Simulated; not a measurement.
Run this with the program's Python interface and show what comes out.

Script `zr3ag_defect.py`:
```python
"""An interstitial in a supercell of Zr3Ag, against the perfect cell."""

import warnings

import dft as az
import numpy as np


def main() -> None:
    warnings.simplefilter("ignore", az.DeckWarning)

    lattice = az.Lattice.of(
        [4.566, 0.0, 0.0],
        [0.0, 4.566, 0.0],
        [0.0, 0.0, 3.986],
    )
    sites = [
        ("Zr", [0.5, 0.5, 0.0]),
        ("Zr", [0.0, 0.5, 0.5]),
        ("Zr", [0.5, 0.0, 0.5]),
        ("Ag", [0.0, 0.0, 0.0]),
    ]
    crystal = az.Crystal(lattice=lattice)
    for symbol, position in sites:
        crystal = crystal.atom(symbol, position)
    host = crystal.supercell(2, 1, 2)
    defective = host.interstitial("O", at=[0.0, 0.0, 0.5])

    def settled(structure):
        return (
            structure.calculation()
            .functional("pbe")
            .kpoints(2, 3, 2)
            .occupations("cold")
            .band_table()
        )


    perfect = settled(host).run(threads=1).report
    setup = (
        settled(defective)
        .relax(force_tolerance=0.05, max_steps=25)
    )
    outcome = setup.run(threads=1)
    data = outcome.report

    n_host, n_defect = len(perfect["lattice"]["sites"]), len(data["lattice"]["sites"])
    print(f"perfect cell: {n_host} atoms, F = {perfect['free_energy_ev']:.4f} eV")
    print(f"defect cell:  {n_defect} atoms, F = {data['free_energy_ev']:.4f} eV")
    # chemical potentials are still to be added to this difference
    print(f"difference {data['free_energy_ev'] - perfect['free_energy_ev']:.4f} eV (no chemical potentials)")

    for site in outcome.lattice.sites:
        print(f"{site.symbol:2s}", " ".join(f"{v:8.4f}" for v in site.position_ang))

    for label, run in (("perfect", perfect), ("defect", data)):
        levels, filled = np.array(run["eigenvalues_ev"][0]), np.array(run["occupations"][0])
        top = int(np.argmin(np.abs(levels - run["fermi_energy_ev"])))
        window = slice(max(top - 3, 0), top + 4)
        print(label, "levels near E_F at the first k-point:", ", ".join(f"{e - run['fermi_energy_ev']:.2f} ({f:.2f})" for e, f in zip(levels[window], filled[window])))


if __name__ == "__main__":
    main()
```

Running `python zr3ag_defect.py` prints:
```text
perfect cell: 16 atoms, F = -80567.3404 eV
defect cell:  17 atoms, F = -81136.4616 eV
difference -569.1213 eV (no chemical potentials)
Zr   2.3373   2.2830  -0.0669
Zr   0.0000   2.2830   1.9930
Zr   2.1148   0.0000   1.9930
Ag   0.0000   0.0000  -0.3424
Zr   2.3373   2.2830   4.0529
Zr   0.0000   2.2830   5.9790
Zr   2.5043   0.0000   5.9790
Ag   0.0000   0.0000   4.3284
Zr   6.7947   2.2830  -0.0669
Zr   4.5660   2.2830   1.9930
Zr   7.0172   0.0000   1.9930
Ag   4.5660   0.0000   0.1604
Zr   6.7947   2.2830   4.0529
Zr   4.5660   2.2830   5.9790
Zr   6.6277   0.0000   5.9790
Ag   4.5660  -0.0000   3.8256
O    0.0000   0.0000   1.9930
perfect levels near E_F at the first k-point: -0.51 (2.00), -0.23 (2.04), -0.22 (2.05), -0.09 (1.99), 0.75 (0.00), 0.83 (0.00), 0.83 (0.00)
defect levels near E_F at the first k-point: -0.72 (2.00), -0.51 (2.00), -0.28 (2.01), -0.24 (2.03), 0.41 (0.00), 0.43 (0.00), 0.70 (0.00)
```

Absolute energies stand on the zero of these potentials, so only differences at equal settings mean something. A total without «per atom» is that of the cell as typed. The computed bands are complete only to about 2.8 eV above the Fermi level. For a metal this k-point mesh is coarse: on a finer one energies can move by several to tens of meV an atom and pressures by half a GPa or more, differences at one mesh by less. The relaxation stopped at 0.042 eV/Å, so the energy gained is a lower bound and displacements are uncertain. The difference holds no chemical potentials. Errors of mesh and smearing per atom add up over the supercell, so the energy can be off by tenths of an eV. Each cell's levels count from its own Fermi level and aren't aligned; one k-point can hide that the defect cell is metallic. The starting cell is as deposited in a crystallographic database; the results hold for this polymorph, which needn't be the stable one. Gaps and levels are Kohn-Sham values on a finite set of k-points, without spin-orbit coupling. The supercell is small, so the defect meets its images and the energies aren't those of an isolated defect; a partly filled defect level may also lower its energy by spin or distortion. For a charged cell the difference holds no correction, alignment or term for the electrons' reservoir. The whole script took 2.7 min on 1 thread of Arm Neoverse V2, on a shared host, peak memory 0.86 GiB.

(Lines on the test bed's own set-up are left out of the output.)
